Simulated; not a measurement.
# K2BrCl: a jump into a vacancy on the Br sites, part 2 of 3

Aim: for K2BrCl, estimate the barrier for vacancy migration on the Br sites.

DFT PBEsol, scalar-relativistic, plane waves, PAW. The steps go on from the part before.

**4. The atom set half-way, relaxed in that symmetry**

Contents of input.yaml:

```yaml
crystal:
  lattice:
    - [4.5175371072, -7.8246037947, 0.0]
    - [-4.5175371072, -7.8246037947, 0.0]
    - [0.0, -5.2164025298, -7.3963451505]
  atoms:
    - { symbol: K, position: [0.2460153942, 0.2460153942, 0.7619538175] }
    - { symbol: K, position: [0.7460153942, 0.2460153942, 0.7619538175] }
    - { symbol: K, position: [0.2460153942, 0.7460153942, 0.7619538175] }
    - { symbol: K, position: [0.7460153942, 0.7460153942, 0.7619538175] }
    - { symbol: K, position: [0.7539846058, 0.7539846058, 0.2380461825] }
    - { symbol: K, position: [0.2539846058, 0.7539846058, 0.2380461825] }
    - { symbol: K, position: [0.7539846058, 0.2539846058, 0.2380461825] }
    - { symbol: K, position: [0.2539846058, 0.2539846058, 0.2380461825] }
    - { symbol: Br, position: [0.5, 0.0, 0.5] }
    - { symbol: Br, position: [0.0, 0.5, 0.5] }
    - { symbol: Br, position: [0.25, 0.75, 0.5] }
    - { symbol: Cl, position: [0.5, 0.5, 0.0] }
    - { symbol: Cl, position: [0.0, 0.5, 0.0] }
    - { symbol: Cl, position: [0.5, 0.0, 0.0] }
    - { symbol: Cl, position: [0.0, 0.0, 0.0] }
total_charge: 1
basis:
  ecutwfc: 420
kpoints:
  mp_grid: { grid: [3, 3, 4] }
hamiltonian:
  xc: pbesol
scf:
  occupations: { method: gaussian, width: 0.05 }
output:
  forces: true
  stress: true
  eigenvalues: true
  write_density: true
  write_potential: true
  elf: true
  volumetric_format: npy
relax:
  adjacent_minimum: "off"
  f_tol: 0.02
  max_steps: 60
  escape_saddle: false
```

Run with:

```console
$ dft run input.yaml --threads 4 --pin off --max-ram 9216MiB --backend cpu --events-out ev --progress --plain --runs-dir out
```

Log:

```text
Warning: output.stress: scf.convergence.dr2_threshold = 1e-7 eV (the SCF's general default) is looser than the 1.5e-9 eV advised for a printed stress (1e-10 eV for each atom of the cell: 15). What an SCF threshold leaves in a stress goes as its square root, and in the free energy as the threshold itself, and one threshold admits the most on a small cell: of the crystals measured, under no hybrid functional and no lock of the moments, on runs that ended without the residual-converged pass, on stresses that held no estimate of that error, the worst erred by over 100 MPa in a component at 1e-7 eV an atom and by under 5 at 1e-10. Every solve of this run answers to scf.convergence.dr2_threshold, and the tensor of one is reported: a single SCF on the reported geometry and on this run's grids (its basis.xc_grid and basis.ecutrho_ratio typed), with scf.convergence.dr2_threshold at 1.5e-9 eV or tighter, prints it and tightens no other solve. Else set scf.convergence.dr2_threshold to 1.5e-9 eV or tighter. The threshold is an SCF's pass mark: one that does not reach it within its budget of iterations ends unconverged, or closes short of it on a stop that the run arms, and scf.convergence.dr2_threshold's page says what that costs each kind of run
Warning: RAYON_NUM_THREADS=4 ignored (pool sized by the plan → 4); use --threads N
Engine: dft, aarch64-unknown-linux-gnu
Pseudopotentials: kind: paw
Pseudopotential: K, paw, valence charge 9, recommended cutoff 420 eV (normal), K.paw
Pseudopotential: Br, paw, valence charge 7, recommended cutoff 420 eV (normal), Br.paw
Pseudopotential: Cl, paw, valence charge 7, recommended cutoff 420 eV (normal), Cl.paw
Functional definition: PBEsol
  exchange = pbesol_x
  correlation = pbesol_c
Crystal: 15 atoms, lattice volume = 522.891 Å³
Basis set: ecut = 420 eV, 10147 PW (Γ), exchange–correlation on 128×128×128 points (8 copies of the dense FFT grid, shifted against one another)
Bands: 75, of which v1, the nominal top of the filled ones, is band 60 counted from 1 (59 counted from 0)
Symmetry: 4 space group operations
Space group: C2/m (ITA 12), of the structure as read, at distance tolerance 8.1e-5 Å
k-points: 14 of 36
Non-local potential: K, projectors of the file, l = 0: 3, l = 1: 2, l = 2: 2
Non-local potential: Br, projectors of the file, l = 0: 2, l = 1: 2, l = 2: 2
Non-local potential: Cl, projectors of the file, l = 0: 2, l = 1: 2, l = 2: 2
PAW form: soft (Blöchl's): semilocal exchange-correlation on the pseudo side does not see the compensation charge
PAW frozen core: K, regenerated for the run's functional, and the local potential with it (the file was generated under x = pbe(κ = 0.804, μ = 0.2195149727645171), c = pbe(β = 0.06672455060314922))
PAW frozen core: Br, regenerated for the run's functional, and the local potential with it (the file was generated under x = pbe(κ = 0.804, μ = 0.2195149727645171), c = pbe(β = 0.06672455060314922))
PAW frozen core: Cl, regenerated for the run's functional, and the local potential with it (the file was generated under x = pbe(κ = 0.804, μ = 0.2195149727645171), c = pbe(β = 0.06672455060314922))
PAW one-centre angular grid: K, 110 points (default); XC on 64 Gauss nodes
PAW one-centre angular grid: Br, 110 points (default); XC on 64 Gauss nodes
PAW one-centre angular grid: Cl, 110 points (default); XC on 64 Gauss nodes
Initial density: superposition of atomic densities (neutral atoms scaled as one to the charged cell's electrons: chi_scale 0, normalization atom), corrected by the library's trained network
Initial wavefunctions: pseudopotential atomic-orbital guess
Functional: x = pbesol(κ = 0.804, μ = 0.12345679012345678), c = pbesol(β = 0.046)
SCF iter   1: F=—  HF=-24608.061878 eV  |F-HF|=—  |Δ(HF+E_count)|=         —  Δρ=6.61e-3  dr2=4.69e-1  ethr=1.77e-3  ⟨swp⟩=7.9  Hψ=5177  notcnv=0  defer=47
preconditioner: auto → Resta (q_TF=auto, 2.135 Å⁻¹)  ε∞=2.4  [insulator: Δε(μ)=3.071 eV  Ē_g=13.784 eV  σ=0.050 eV  W_gap=1.00  n_scr=64 (ndim 8)  ℏωp=16.6 eV  f_vac=0.132  D(μ)=0.00/eV (n_scr^D=0)  ε∞_Penn≈2.4]
SCF iter   2: F=—  HF=-24607.919058 eV  |F-HF|=—  |Δ(HF+E_count)|=   1.43e-1  Δρ=2.44e-3  dr2=1.21e-1  ethr=3.90e-4  ⟨swp⟩=2.1  Hψ=1932  notcnv=0  defer=126
SCF iter   3: F=—  HF=-24607.907360 eV  |F-HF|=—  |Δ(HF+E_count)|=   1.17e-2  Δρ=8.08e-4  dr2=1.32e-2  ethr=1.01e-4  ⟨swp⟩=2.1  Hψ=1639  notcnv=0  defer=126
SCF iter   4: F=—  HF=-24607.919339 eV  |F-HF|=—  |Δ(HF+E_count)|=   1.20e-2  Δρ=2.63e-4  dr2=5.44e-4  ethr=1.10e-5  ⟨swp⟩=2.6  Hψ=1647  notcnv=0  defer=126
SCF iter   5: F=—  HF=-24607.919532 eV  |F-HF|=—  |Δ(HF+E_count)|=   1.93e-4  Δρ=8.62e-5  dr2=7.01e-5  ethr=4.53e-7  ⟨swp⟩=2.0  Hψ=1806  notcnv=0  defer=126
SCF iter   6: F=—  HF=-24607.919665 eV  |F-HF|=—  |Δ(HF+E_count)|=   1.33e-4  Δρ=1.73e-5  dr2=2.40e-6  ethr=8.33e-9  ⟨swp⟩=23.5  Hψ=12441  notcnv=0
SCF iter   7: F=-24607.919671 eV  HF=-24607.919670 eV  |F-HF|=2.85e-7  |Δ(HF+E_count)|=   4.90e-6  Δρ=6.92e-6  dr2=2.92e-7  ethr=2.00e-9  ⟨swp⟩=10.4  Hψ=8042  notcnv=0
SCF 1 converged in 7 iterations: F = -24607.919671 eV  dr2 = 2.92e-7
relax step   1: F+E_penalty+E_count = -24607.91967051 eV  Δ(F+E_penalty+E_count) = +0.000e0 eV  max|allowed force component| = 5.065e0 eV/Å  Δτ_max = 0.0000 Å  (7 SCF iters, dr2 threshold 1.00e-5 eV, accepted)
Initial density: handed on by an earlier stage of this run
Initial wavefunctions: those handed on with the density
iter 1 solved again at ethr=2.91e-4 eV; its pass at ethr=3.10e-3 eV (dr2=3.50e-1 eV) is discarded
SCF iter   1: F=—  HF=-24609.764196 eV  |F-HF|=—  |Δ(HF+E_count)|=         —  Δρ=6.84e-3  dr2=3.47e-1  ethr=2.91e-4  ⟨swp⟩=2.0  Hψ=4305  notcnv=0  defer=113
preconditioner: auto → Resta (q_TF=auto, 2.135 Å⁻¹)  ε∞=2.5  [insulator: Δε(μ)=3.120 eV  Ē_g=13.727 eV  σ=0.050 eV  W_gap=1.00  n_scr=64 (ndim 8)  ℏωp=16.6 eV  f_vac=0.164  D(μ)=0.00/eV (n_scr^D=0)  ε∞_Penn≈2.5]
SCF iter   2: F=—  HF=-24609.654088 eV  |F-HF|=—  |Δ(HF+E_count)|=   1.10e-1  Δρ=1.99e-3  dr2=2.35e-2  ethr=2.89e-4  ⟨swp⟩=2.2  Hψ=1729  notcnv=0  defer=113
SCF iter   3: F=—  HF=-24609.647460 eV  |F-HF|=—  |Δ(HF+E_count)|=   6.63e-3  Δρ=6.18e-4  dr2=1.05e-3  ethr=1.96e-5  ⟨swp⟩=2.0  Hψ=1957  notcnv=0  defer=115
SCF iter   4: F=—  HF=-24609.647609 eV  |F-HF|=—  |Δ(HF+E_count)|=   1.49e-4  Δρ=5.46e-5  dr2=2.67e-5  ethr=8.78e-7  ⟨swp⟩=2.0  Hψ=1685  notcnv=0  defer=115
SCF iter   5: F=-24609.647647 eV  HF=-24609.647640 eV  |F-HF|=6.93e-6  |Δ(HF+E_count)|=   3.09e-5  Δρ=2.08e-5  dr2=4.01e-6  ethr=2.22e-8  ⟨swp⟩=19.5  Hψ=10687  notcnv=0
SCF 2 converged in 5 iterations: F = -24609.647647 eV  dr2 = 4.01e-6
relax step   2: F+E_penalty+E_count = -24609.64764689 eV  Δ(F+E_penalty+E_count) = -1.728e0 eV  max|allowed force component| = 2.195e0 eV/Å  Δτ_max = 0.1990 Å  (5 SCF iters, dr2 threshold 1.00e-4 eV, accepted)
iter 1 solved again at ethr=3.25e-4 eV; its pass at ethr=3.10e-3 eV (dr2=3.90e-1 eV) is discarded
SCF iter   1: F=—  HF=-24610.571309 eV  |F-HF|=—  |Δ(HF+E_count)|=         —  Δρ=7.24e-3  dr2=3.89e-1  ethr=3.25e-4  ⟨swp⟩=1.3  Hψ=4072  notcnv=0  defer=109
preconditioner: auto → Resta (q_TF=auto, 2.135 Å⁻¹)  ε∞=2.4  [insulator: Δε(μ)=3.363 eV  Ē_g=13.789 eV  σ=0.050 eV  W_gap=1.00  n_scr=64 (ndim 8)  ℏωp=16.6 eV  f_vac=0.163  D(μ)=0.00/eV (n_scr^D=0)  ε∞_Penn≈2.4]
SCF iter   2: F=—  HF=-24610.440253 eV  |F-HF|=—  |Δ(HF+E_count)|=   1.31e-1  Δρ=2.09e-3  dr2=3.08e-2  ethr=3.24e-4  ⟨swp⟩=2.3  Hψ=1686  notcnv=0  defer=109
SCF iter   3: F=—  HF=-24610.430594 eV  |F-HF|=—  |Δ(HF+E_count)|=   9.66e-3  Δρ=6.67e-4  dr2=1.69e-3  ethr=2.56e-5  ⟨swp⟩=2.0  Hψ=1934  notcnv=0  defer=113
SCF iter   4: F=-24610.430566 eV  HF=-24610.430537 eV  |F-HF|=2.96e-5  |Δ(HF+E_count)|=   5.75e-5  Δρ=6.51e-5  dr2=4.09e-5  ethr=8.33e-8  ⟨swp⟩=20.3  Hψ=10902  notcnv=0
SCF 3 converged in 4 iterations: F = -24610.430566 eV  dr2 = 4.09e-5
relax step   3: F+E_penalty+E_count = -24610.43056627 eV  Δ(F+E_penalty+E_count) = -7.829e-1 eV  max|allowed force component| = 6.181e-1 eV/Å  Δτ_max = 0.1949 Å  (4 SCF iters, dr2 threshold 1.00e-4 eV, accepted)
[... 8 lines left out ...]
relax step   4: F+E_penalty+E_count = -24610.70754897 eV  Δ(F+E_penalty+E_count) = -2.770e-1 eV  max|allowed force component| = 1.181e-1 eV/Å  Δτ_max = 0.1968 Å  (5 SCF iters, dr2 threshold 3.03e-5 eV, accepted)
[... 7 lines left out ...]
relax step   5: F+E_penalty+E_count = -24610.71930706 eV  Δ(F+E_penalty+E_count) = -1.176e-2 eV  max|allowed force component| = 2.690e-2 eV/Å  Δτ_max = 0.0381 Å  (5 SCF iters, dr2 threshold 8.71e-7 eV, accepted)
[... 8 lines left out ...]
relax step   6: F+E_penalty+E_count = -24610.72025479 eV  Δ(F+E_penalty+E_count) = -9.477e-4 eV  max|allowed force component| = 4.358e-2 eV/Å  Δτ_max = 0.0350 Å  (6 SCF iters, accepted)
[... 8 lines left out ...]
relax step   7: F+E_penalty+E_count = -24610.72368920 eV  Δ(F+E_penalty+E_count) = -3.434e-3 eV  max|allowed force component| = 3.487e-2 eV/Å  Δτ_max = 0.0265 Å  (6 SCF iters, accepted)
[... 8 lines left out ...]
relax step   8: F+E_penalty+E_count = -24610.72510944 eV  Δ(F+E_penalty+E_count) = -1.420e-3 eV  max|allowed force component| = 1.972e-2 eV/Å  Δτ_max = 0.0616 Å  (5 SCF iters, dr2 threshold 7.78e-7 eV, accepted)
iter 1 solved again at ethr=2.40e-10 eV; its pass at ethr=3.10e-3 eV (dr2=2.88e-7 eV) is discarded
SCF iter   1: F=—  HF=-24610.725111 eV  |F-HF|=—  |Δ(HF+E_count)|=         —  Δρ=7.66e-6  dr2=2.88e-7  ethr=2.40e-10  ⟨swp⟩=1.0  Hψ=2548  notcnv=0
preconditioner: auto → Resta (q_TF=auto, 2.135 Å⁻¹)  ε∞=2.4  [insulator: Δε(μ)=3.832 eV  Ē_g=13.832 eV  σ=0.050 eV  W_gap=1.00  n_scr=64 (ndim 8)  ℏωp=16.6 eV  f_vac=0.155  D(μ)=0.00/eV (n_scr^D=0)  ε∞_Penn≈2.4]
SCF iter   2: F=—  HF=-24610.725109 eV  |F-HF|=—  |Δ(HF+E_count)|=   1.80e-6  Δρ=4.20e-6  dr2=1.02e-7  ethr=2.40e-10  ⟨swp⟩=2.4  Hψ=1517  notcnv=0
SCF iter   3: F=-24610.725110 eV  HF=-24610.725110 eV  |F-HF|=7.95e-9  |Δ(HF+E_count)|=   1.85e-7  Δρ=7.52e-7  dr2=4.90e-9  ethr=8.33e-11  ⟨swp⟩=9.0  Hψ=6797  notcnv=0
SCF 9 converged in 3 iterations: F = -24610.725110 eV  dr2 = 4.90e-9
relax step   9: F+E_penalty+E_count = -24610.72510952 eV  Δ(F+E_penalty+E_count) = -7.594e-8 eV  max|allowed force component| = 1.971e-2 eV/Å  Δτ_max = 0.0000 Å  (3 SCF iters, accepted)
SCF converged after 3 iterations
Free energy (F): -24610.725110 eV
Harris-Foulkes:  -24610.725110 eV  (|F-HF|=7.95e-9)
Internal energy: -24610.725110 eV  (E = F + TS)
E sigma→0 (E₀):  -24610.725110 eV
Fermi energy:    3.071034 eV
--- Per-component energies (eV) ---
  E_band       = -1064.948579
  E_kinetic    = 3072.731368
  E_local      = -6973.754690  (includes V_loc(G=0)·N_el)
  E_nonlocal   = 434.468825
  E_hartree    = 2381.960249
  E_xc         = -2274.409160
  E_vxc        = -2103.741417  (∫ρ·V_xc dr)
  E_paw        = -15269.547482  (= ΣΔE_a)
  E_vpaw       = -258.573698  (= ΣTr[D̂ρ^β])
  E_aug_tail   = 0.000344  (compensation charges beyond the density's cutoff)
  E_ewald      = -5983.628185
  E_core_change = 1.453621  (= ΣΔE_core)
  E_smearing   = -0.000000  (= −TS)
  E_closure    = 0.000000  (closes the sum)
  E_deformation_potential = 9.359804  (in the stress; not in F)
  Σ components = -24610.725110   (vs F -24610.725110, Δ=0.00e0)
--- Forces (eV/Å), atoms counted from 1 ---
  atom   1  K      0.00279366     0.01568828     0.00600172
  atom   2  K     -0.00000000    -0.01971226     0.00143274
  atom   3  K     -0.00000000    -0.00860644    -0.01110709
  atom   4  K     -0.00279366     0.01568828     0.00600172
  atom   5  K      0.00279366    -0.01568828    -0.00600172
  atom   6  K      0.00000000     0.00860644     0.01110709
  atom   7  K      0.00000000     0.01971226    -0.00143274
  atom   8  K     -0.00279366    -0.01568828    -0.00600172
  atom   9  Br    -0.00000000     0.00305577     0.01045143
  atom  10  Br     0.00000000    -0.00305577    -0.01045143
  atom  11  Br    -0.00000000     0.00000000     0.00000000
  atom  12  Cl     0.00524057    -0.00000000     0.00000000
  atom  13  Cl     0.00000000     0.01579842     0.00852064
  atom  14  Cl    -0.00000000    -0.01579842    -0.00852064
  atom  15  Cl    -0.00524057     0.00000000     0.00000000
  max |Σ_I F_I| component: 6.72e-18 eV/Å
--- Stress (GPa, compression-positive) ---
        0.896427       0.000000      -0.000000
        0.000000       0.817786       1.104360
       -0.000000       1.104360       1.597239
  P = ⅓ Tr σ = 1.1038 GPa (11.038 kbar)
--- Band table (eV; the first three rows and the last of 14) ---
  k-point 0: bands = ["-26.8553", "-26.8518", "-26.6232", "-26.6201", "-26.6162", "-26.6138", "-26.5608", "-26.5073", "-11.9211", "-11.9201", "-11.6390", "-11.6249", "-11.3298", "-11.2244", "-11.1694", "-10.4806", "-10.4518", "-10.3941", "-10.3902", "-10.3745", "-10.3466", "-10.2509", "-10.2370", "-10.2212", "-10.2201", "-10.2111", "-10.2040", "-10.1660", "-10.1478", "-10.1388", "-10.1321", "-10.1159", "-10.1068", "-10.0829", "-10.0216", "-9.9591", "-9.9429", "-9.9184", "-9.8876", "-0.4566", "-0.4229", "-0.3545", "-0.3393", "-0.0464", "-0.0442", "0.0561", "0.1293", "0.1404", "0.1699", "0.1952", "0.3020", "0.4739", "0.5052", "0.7041", "0.7131", "0.7558", "0.7600", "0.8935", "0.9388", "1.1224", "4.9865", "7.0277", "7.0873", "7.1526", "7.1705", "7.3247", "7.8627", "8.0593", "8.1112", "8.2565", "8.2922", "8.3020", "8.4245", "8.6704", "8.6888"]
  k-point 1: bands = ["-26.8550", "-26.8521", "-26.6228", "-26.6205", "-26.6159", "-26.6141", "-26.5607", "-26.5074", "-11.9206", "-11.9113", "-11.6296", "-11.6026", "-11.3195", "-11.2560", "-11.1975", "-10.4807", "-10.4630", "-10.4298", "-10.3936", "-10.3532", "-10.3348", "-10.2542", "-10.2360", "-10.2220", "-10.2117", "-10.2044", "-10.2036", "-10.1588", "-10.1445", "-10.1380", "-10.1324", "-10.1221", "-10.1080", "-10.1042", "-10.0794", "-9.9585", "-9.9567", "-9.9240", "-9.7766", "-0.4548", "-0.3678", "-0.3012", "-0.2829", "-0.0299", "-0.0177", "0.0586", "0.1047", "0.1400", "0.1675", "0.2070", "0.3067", "0.3956", "0.4282", "0.6427", "0.7095", "0.7099", "0.7527", "0.8400", "0.9315", "1.1303", "5.2893", "6.8625", "7.1436", "7.2300", "7.2906", "7.3869", "7.6923", "7.9533", "8.0994", "8.2360", "8.2439", "8.4097", "8.4902", "8.6372", "8.6913"]
  k-point 2: bands = ["-26.8547", "-26.8525", "-26.6221", "-26.6211", "-26.6153", "-26.6146", "-26.5606", "-26.5076", "-11.9201", "-11.9024", "-11.6066", "-11.5914", "-11.3169", "-11.2558", "-11.2488", "-10.4881", "-10.4809", "-10.4695", "-10.3931", "-10.3384", "-10.3266", "-10.2772", "-10.2352", "-10.2233", "-10.2038", "-10.1936", "-10.1777", "-10.1578", "-10.1363", "-10.1343", "-10.1273", "-10.1251", "-10.1093", "-10.0864", "-10.0411", "-10.0112", "-9.9993", "-9.9543", "-9.6923", "-0.4395", "-0.3383", "-0.2631", "-0.1707", "0.0059", "0.0602", "0.0674", "0.0746", "0.1264", "0.1412", "0.2162", "0.3056", "0.3109", "0.3332", "0.5070", "0.6541", "0.7146", "0.7535", "0.8223", "0.9241", "1.1460", "5.7598", "6.4298", "7.1201", "7.2775", "7.4218", "7.6805", "7.7307", "7.9776", "8.0707", "8.1953", "8.2590", "8.3037", "8.3088", "8.5415", "8.7114"]
  k-point 13: bands = ["-26.8547", "-26.8525", "-26.6215", "-26.6210", "-26.6156", "-26.6151", "-26.5606", "-26.5076", "-11.9498", "-11.8690", "-11.6007", "-11.5953", "-11.3223", "-11.2598", "-11.2335", "-10.4794", "-10.4784", "-10.4699", "-10.4192", "-10.3340", "-10.3254", "-10.2805", "-10.2311", "-10.2307", "-10.2289", "-10.1998", "-10.1976", "-10.1789", "-10.1662", "-10.1448", "-10.1179", "-10.1161", "-10.1061", "-10.0532", "-10.0166", "-10.0026", "-9.9796", "-9.9414", "-9.6947", "-0.3463", "-0.2151", "-0.1981", "-0.1592", "-0.1275", "-0.1008", "-0.0189", "-0.0057", "0.1086", "0.1213", "0.1738", "0.2291", "0.3700", "0.5267", "0.6386", "0.6684", "0.7414", "0.7743", "0.7808", "0.8372", "1.1495", "6.0257", "6.6917", "6.7024", "7.0918", "7.4562", "7.5263", "7.6324", "7.9314", "8.0116", "8.0469", "8.1669", "8.2831", "8.4296", "8.5562", "8.8569"]
--- Relaxed structure (9 steps of the walk, 9 accepted, 0 SCFs on fresh bases) ---
  F+E_penalty+E_count = -24610.72510952 eV   max|allowed force component| = 1.971e-2 eV/Å
  atoms:
    - { symbol: K, position: [0.22677424833968007, 0.2859840137520658, 0.750161154169463] }
    - { symbol: K, position: [0.7463673446756848, 0.246367344675685, 0.7641398777524102] }
    - { symbol: K, position: [0.2371103613735253, 0.7371103613735253, 0.8325787650211139] }
    - { symbol: K, position: [0.7859840137520657, 0.72677424833968, 0.750161154169463] }
    - { symbol: K, position: [0.7140159862479342, 0.7732257516603199, 0.24983884583053723] }
    - { symbol: K, position: [0.26288963862647474, 0.762889638626475, 0.16742123497888628] }
    - { symbol: K, position: [0.7536326553243153, 0.2536326553243151, 0.2358601222475899] }
    - { symbol: K, position: [0.2732257516603199, 0.21401598624793428, 0.24983884583053723] }
    - { symbol: Br, position: [0.5072413805978702, 0.007241380597870162, 0.5244037656194755] }
    - { symbol: Br, position: [-0.0072413805978700785, 0.49275861940212984, 0.4755962343805245] }
    - { symbol: Br, position: [0.24999999999999997, 0.75, 0.5] }
    - { symbol: Cl, position: [0.5249896577273476, 0.47501034227265254, -1.2508689562597736e-19] }
    - { symbol: Cl, position: [-0.010382691869477668, 0.4896173081305224, 0.03672518368535374] }
    - { symbol: Cl, position: [0.5103826918694777, 0.010382691869477724, -0.03672518368535374] }
    - { symbol: Cl, position: [-0.024989657727347566, 0.024989657727347566, -1.2508689562597722e-19] }
```

Wall time 2.2 min (4 threads of Arm Neoverse V1, shared host); peak memory 1.4 GiB.

Step by step:

| step | energy from step 1 (eV/cell) | largest force component (eV/Å) |
| --- | --- | --- |
| 1 | 0.0000 | 5.0654 |
| 2 | -1.7280 | 2.1950 |
| 3 | -2.5109 | 0.6181 |
| 4 | -2.7879 | 0.1181 |
| 5 | -2.7996 | 0.0269 |
| 6 | -2.8006 | 0.0436 |
| 7 | -2.8040 | 0.0349 |
| 8 | -2.8054 | 0.0197 |
| 9 | -2.8054 | 0.0197 |

Step 1 is the start.

The maps below are laid out on this run's own conventional cell (a, b, c = 15.649, 9.035, 9.051 Å).

Density in a lattice plane of the grid's cell (edges 15.65 and 9.05 Å, at 0.250 of the third edge), which holds K and Br and Cl.

Ten even steps from ' ' (0.00 e/Å³) to '@' (4.19 e/Å³):
```
..++..    ....                  ..--==          
@@##                    ==**    ....          ::
==                    ==@@==                  --
                      --::            ..        
::::..      ..::..                ..::::        
  ::      ....::..              ..::....      ::
::        ::::..                ..::..      ..::
          ..            ::--                    
==--                  ==@@==                    
@@::          ....    **==                    ##
..          ==--..                  ....    ..++
          --::--                  --::--        
```
Columns run along the first of these edges and rows up along the second, over one cell in 24 and 12 even steps from the bottom left corner. Atoms in the plane (fractional): K at (0.50, 0.76), K at (0.01, 0.83), K at (0.99, 0.17), K at (0.50, 0.24), Br at (0.74, 0.52), Br at (0.26, 0.48), Br at (0.00, 0.50), Cl at (0.26, 0.04), Cl at (0.74, 0.96).

ELF in the same plane.

Ten even steps from '0' (0.00) to '9' (0.88):
```
998089971000043098992001
795035200004995299710009
940000001029691251035029
178500378139940003899101
989506999302100179489118
088059039400000493095088
981198497100120399960598
110199830004993187300587
992053015219692010000004
790001799259940000253059
910029989034000017998089
023079597000000079597032
```
Columns run along the first of these edges and rows up along the second, over one cell in 24 and 12 even steps from the bottom left corner. Atoms in the plane (fractional): K at (0.50, 0.76), K at (0.01, 0.83), K at (0.99, 0.17), K at (0.50, 0.24), Br at (0.74, 0.52), Br at (0.26, 0.48), Br at (0.00, 0.50), Cl at (0.26, 0.04), Cl at (0.74, 0.96).

Both are smooth fields of the valence electrons: close to the nuclei they are not physical.

The highest ELF values outside the cores: 0.89 in the shell around Br, 0.8 Å from Br; 0.88 in the shell around Cl, 0.8 Å from Cl.

[end of part 2 of 3]
